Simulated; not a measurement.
# InTe: LDA, GGA and meta-GGA on one cell, part 2 of 2

Aim: hold the geometry of InTe and change the functional (LDA, PBEsol, r²SCAN), with LAPW and PAW, to see how pressure and electronic structure move. Some runs scale the volume too.

Several functionals; a database cell (COD). Earlier steps stand in the parts before.

## Step 10: r²SCAN, LAPW

input.yaml

```yaml
crystal:
  lattice:
    - [0.0, 2.885, 2.885]
    - [2.885, 0.0, 2.885]
    - [2.885, 2.885, 0.0]
  atoms:
    - { symbol: In, position: [0.0, 0.0, 0.0] }
    - { symbol: Te, position: [0.5, 0.5, 0.5] }
kpoints:
  mp_grid: { grid: [10, 10, 10] }
  band_path:
    path:
      - [0.0, 0.0, 0.0]
      - [0.5, 0.0, 0.5]
      - [0.625, 0.25, 0.625]
      - [0.375, 0.375, 0.75]
      - [0.0, 0.0, 0.0]
      - [0.5, 0.5, 0.5]
      - [0.5, 0.25, 0.75]
      - [0.5, 0.0, 0.5]
    npoints: 5
scf:
  occupations: { method: fermi_dirac, width: 0.03 }
hamiltonian:
  xc: r2scan
  pseudopotentials: { kind: all_electron, lapw: { basis_error: 0.0005 } }
output:
  forces: true
  stress: true
  eigenvalues: true
```

Log, shortened:

```text
LAPW: plane waves up to 8.167 Å⁻¹, error target 5.0e-4 eV per atom; small_component_spin mean_spin; In in spheres of 1.454 Å, 21 of its electrons in bands, Dirac shells []; Te in spheres of 1.431 Å, 24 of its electrons in bands, Dirac shells []
[...]
Pseudopotentials: kind: all_electron
Pseudopotential: In, LAPW, valence charge 21, Koelling and Harmon's equation, gaussian nucleus
Pseudopotential: Te, LAPW, valence charge 24, Koelling and Harmon's equation, gaussian nucleus
Functional definition: r2SCAN
[...]
Crystal: 2 atoms, lattice volume = 48.025 Å³
Basis set: ecut = 254.1248838259443 eV, 459 PW (Γ), exchange–correlation at level 3
Bands: 27, of which v1, the nominal top of the filled ones, is band 23 counted from 1 (22 counted from 0)
Symmetry: 48 space group operations
Space group: Fm-3m (ITA 225), of the structure as read, at distance tolerance 3.6e-5 Å
k-points: 47 of 1000
[...]
the basis was enlarged: its passes take 1.6 MiB over the memory plan, 1 of 1 planned eigensolver slots
[...]
SCF iter   7: F=-344978.041888 eV  HF=-344978.041888 eV  |F-HF|=1.15e-8  |Δ(HF+E_count)|=   3.01e-8  Δρ=2.50e-6  dr2=2.55e-9  dr2_τ=2.46e-8  ethr=1.58e-10  ⟨swp⟩=3.0  Hψ=3920  notcnv=0
[...]
NSCF: frozen V_eff on 36 k-points
SCF converged after 7 iterations
Free energy (F): -344978.041888 eV
[...]
E sigma→0 (E₀):  -344978.041548 eV
Entropy (-TS):   -0.000680 eV (-0.340 meV/atom)
Fermi energy:    16.732440 eV
[...]
--- Forces (eV/Å), atoms counted from 1 ---
  atom   1  In     0.00000000    -0.00000000    -0.00000000
  atom   2  Te     0.00000000    -0.00000000     0.00000000
[...]
--- Stress (GPa, compression-positive) ---
       18.836787      -0.000000       0.000000
       -0.000000      18.836787       0.000000
        0.000000       0.000000      18.836787
  P = ⅓ Tr σ = 18.8368 GPa (188.368 kbar)
--- Band table (eV; the first three rows and the last of 47) ---
[... band rows left out ...]
[...]
```

Run time: 24 s. Hardware: 1 thread, shared host.

In short: pressure 18.84 GPa; no gap.

## Step 11: r²SCAN, PAW

Edit input.yaml of step 10 so:

```diff
@@ -25,3 +25,3 @@
   xc: r2scan
-  pseudopotentials: { kind: all_electron, lapw: { basis_error: 0.0005 } }
+  pseudopotentials: { kind: paw }
 output:
@@ -30 +30,2 @@
   eigenvalues: true
+  efg: { contact_densities: true }
```

Log, shortened:

```text
In, Te: output.efg is read without spin–orbit coupling, which moves field gradients at and beside such atoms by some per cent and up to a factor of two; PAW files take it under magnetization.noncollinear and magnetization.spin_orbit
[...]
Pseudopotentials: kind: paw
Pseudopotential: In, paw, valence charge 13, recommended cutoff 500 eV (meta_gga)
Pseudopotential: Te, paw, valence charge 16, recommended cutoff 500 eV (meta_gga)
Functional definition: r2SCAN
[...]
Crystal: 2 atoms, lattice volume = 48.025 Å³
Basis set: ecut = 500 eV, 1243 PW (Γ), exchange–correlation on 120×120×120 points (64 copies of the dense FFT grid, shifted against one another)
Bands: 19, of which v1, the nominal top of the filled ones, is band 15 counted from 1 (14 counted from 0)
Symmetry: 48 space group operations
Space group: Fm-3m (ITA 225), of the structure as read, at distance tolerance 3.6e-5 Å
[...]
  atom   1  In    -0.00000000    -0.00000000     0.00000000
  atom   2  Te     0.00000000    -0.00000000    -0.00000000
[...]
--- Stress (GPa, compression-positive) ---
       18.819828      -0.000000       0.000000
       -0.000000      18.819828       0.000000
        0.000000      -0.000000      18.819828
  P = ⅓ Tr σ = 18.8198 GPa (188.198 kbar)
--- PAW observables at the nuclei: V_zz in 10²¹ V/m², potentials from the cell's mean, atoms counted from 1 ---
  atom   1  In V_zz =    -0.000000   η = 0.0000   by run symmetry: forbidden
            electrostatic potential = -7943.432575 V   contact ρ = 1132328.121420 e/Å³
  atom   2  Te V_zz =    +0.000000   η = 0.0000   by run symmetry: forbidden
            electrostatic potential = -8652.652345 V   contact ρ = 1467818.480481 e/Å³
--- Band table (eV; the first three rows and the last of 47) ---
  k-point 0: bands = ["-25.2477", "-25.2477", "-25.2329", "-25.2329", "-25.2329", "-2.5693", "-2.5693", "-2.5265", "-2.5265", "-2.5265", "-1.5830", "10.9657", "10.9657", "10.9657", "12.4267", "18.9156", "18.9156", "18.9156", "19.3664"]
[...]
```

Run time: 12 s. Hardware: 1 thread, shared host.

In short: pressure 18.82 GPa; no gap.

## Step 12: r²SCAN, LAPW, volume × 0.96

input.yaml

```yaml
crystal:
  lattice:
    - [0.0, 2.8460087338, 2.8460087338]
    - [2.8460087338, 0.0, 2.8460087338]
    - [2.8460087338, 2.8460087338, 0.0]
  atoms:
    - { symbol: In, position: [0.0, 0.0, 0.0] }
    - { symbol: Te, position: [0.5, 0.5, 0.5] }
kpoints:
  mp_grid: { grid: [10, 10, 10] }
scf:
  occupations: { method: fermi_dirac, width: 0.03 }
hamiltonian:
  xc: r2scan
  pseudopotentials: { kind: all_electron, lapw: { basis_error: 0.0005 } }
output:
  forces: true
  stress: true
  eigenvalues: true
```

Log, shortened:

```text
LAPW: plane waves up to 8.308 Å⁻¹, error target 5.0e-4 eV per atom; small_component_spin mean_spin; In in spheres of 1.433 Å, 21 of its electrons in bands, Dirac shells []; Te in spheres of 1.413 Å, 24 of its electrons in bands, Dirac shells []
[...]
Pseudopotentials: kind: all_electron
Pseudopotential: In, LAPW, valence charge 21, Koelling and Harmon's equation, gaussian nucleus
Pseudopotential: Te, LAPW, valence charge 24, Koelling and Harmon's equation, gaussian nucleus
Functional definition: r2SCAN
[...]
Crystal: 2 atoms, lattice volume = 46.104 Å³
Basis set: ecut = 262.9542562462325 eV, 459 PW (Γ), exchange–correlation at level 3
Bands: 27, of which v1, the nominal top of the filled ones, is band 23 counted from 1 (22 counted from 0)
Symmetry: 48 space group operations
Space group: Fm-3m (ITA 225), of the structure as read, at distance tolerance 3.6e-5 Å
k-points: 47 of 1000
[...]
the basis was enlarged: its passes take 2.6 MiB over the memory plan, 1 of 1 planned eigensolver slots
[...]
SCF iter   7: F=-344977.783858 eV  HF=-344977.783858 eV  |F-HF|=1.04e-8  |Δ(HF+E_count)|=   1.18e-7  Δρ=2.52e-6  dr2=2.32e-9  dr2_τ=1.76e-8  ethr=1.60e-10  ⟨swp⟩=3.0  Hψ=4091  notcnv=0
[...]
SCF converged after 7 iterations
Free energy (F): -344977.783858 eV
[...]
E sigma→0 (E₀):  -344977.783293 eV
Entropy (-TS):   -0.001130 eV (-0.565 meV/atom)
Fermi energy:    17.783064 eV
[...]
--- Forces (eV/Å), atoms counted from 1 ---
  atom   1  In     0.00000000     0.00000000    -0.00000000
  atom   2  Te     0.00000000    -0.00000000    -0.00000000
[...]
--- Stress (GPa, compression-positive) ---
       24.383561       0.000000       0.000000
        0.000000      24.383561       0.000000
        0.000000       0.000000      24.383561
  P = ⅓ Tr σ = 24.3836 GPa (243.836 kbar)
--- Band table (eV; the first three rows and the last of 47) ---
[... band rows left out ...]
[...]
```

Run time: 20 s. Hardware: 1 thread, shared host.

In short: pressure 24.38 GPa; no gap.

## Step 13: r²SCAN, PAW, volume × 0.96

Edit input.yaml of step 12 so:

```diff
@@ -14,3 +14,3 @@
   xc: r2scan
-  pseudopotentials: { kind: all_electron, lapw: { basis_error: 0.0005 } }
+  pseudopotentials: { kind: paw }
 output:
@@ -19 +19,2 @@
   eigenvalues: true
+  efg: { contact_densities: true }
```

Log, shortened:

```text
In, Te: output.efg is read without spin–orbit coupling, which moves field gradients at and beside such atoms by some per cent and up to a factor of two; PAW files take it under magnetization.noncollinear and magnetization.spin_orbit
[...]
Pseudopotentials: kind: paw
Pseudopotential: In, paw, valence charge 13, recommended cutoff 500 eV (meta_gga)
Pseudopotential: Te, paw, valence charge 16, recommended cutoff 500 eV (meta_gga)
Functional definition: r2SCAN
[...]
Crystal: 2 atoms, lattice volume = 46.104 Å³
Basis set: ecut = 500 eV, 1211 PW (Γ), exchange–correlation on 120×120×120 points (64 copies of the dense FFT grid, shifted against one another)
Bands: 19, of which v1, the nominal top of the filled ones, is band 15 counted from 1 (14 counted from 0)
Symmetry: 48 space group operations
Space group: Fm-3m (ITA 225), of the structure as read, at distance tolerance 3.6e-5 Å
[...]
  atom   1  In    -0.00000000     0.00000000    -0.00000000
  atom   2  Te     0.00000000    -0.00000000    -0.00000000
[...]
--- Stress (GPa, compression-positive) ---
       24.363586      -0.000000       0.000000
       -0.000000      24.363586       0.000000
       -0.000000      -0.000000      24.363586
  P = ⅓ Tr σ = 24.3636 GPa (243.636 kbar)
--- PAW observables at the nuclei: V_zz in 10²¹ V/m², potentials from the cell's mean, atoms counted from 1 ---
  atom   1  In V_zz =    +0.000000   η = 0.0000   by run symmetry: forbidden
            electrostatic potential = -7944.303188 V   contact ρ = 1132327.781037 e/Å³
  atom   2  Te V_zz =    +0.000000   η = 0.0000   by run symmetry: forbidden
            electrostatic potential = -8653.488723 V   contact ρ = 1467816.186559 e/Å³
--- Band table (eV; the first three rows and the last of 47) ---
  k-point 0: bands = ["-24.5875", "-24.5875", "-24.5700", "-24.5700", "-24.5700", "-1.9027", "-1.9027", "-1.8557", "-1.8557", "-1.8557", "-1.1879", "11.6612", "11.6612", "11.6612", "13.5086", "19.6611", "19.6611", "19.6611", "20.2448"]
[...]
```

Run time: 8.6 s. Hardware: 1 thread, shared host.

Result: pressure 24.36 GPa; no gap.

## Step 14: Functionals side by side

| run | pressure (GPa) | SCF cycles, all passes |
| --- | --- | --- |
| LDA, LAPW | 13.42 | 6 |
| LDA, PAW | 13.39 | 6 |
| LDA, LAPW, volume × 0.96 | 18.53 | 6 |
| LDA, PAW, volume × 0.96 | 18.49 | 6 |
| PBEsol, LAPW | 15.62 | 7 |
| PBEsol, PAW | 15.60 | 6 |
| PBEsol, LAPW, volume × 1.04 | 11.30 | 7 |
| PBEsol, PAW, volume × 1.04 | 11.29 | 6 |
| r²SCAN, LAPW | 18.84 | 7 |
| r²SCAN, PAW | 18.82 | 6 |
| r²SCAN, LAPW, volume × 0.96 | 24.38 | 7 |
| r²SCAN, PAW, volume × 0.96 | 24.36 | 6 |

## Step 15: What came out

The summary covers parts 1 to 2.

| quantity | value |
| --- | --- |
| pressure, LDA (LAPW) | 13.42 GPa |
| pressure, PBEsol (LAPW) | 15.62 GPa |
| pressure, r²SCAN (LAPW) | 18.84 GPa |
| pressure, LDA, LAPW, volume × 0.96 | 18.53 GPa |
| pressure, PBEsol, LAPW, volume × 1.04 | 11.30 GPa |
| pressure, r²SCAN, LAPW, volume × 0.96 | 24.38 GPa |

What this shows: LAPW pressures run LDA (13.4 GPa) < PBEsol (15.6 GPa) < r²SCAN (18.8 GPa); a lower pressure means a smaller equilibrium volume. Over the pairs set side by side here (LDA, LDA, PBEsol, PBEsol, r²SCAN, r²SCAN), PAW stays within 0.03 GPa of LAPW. Spin-orbit coupling is left out, though the cell holds Te; in elements this heavy it can shift bands and gaps by tenths of an eV.
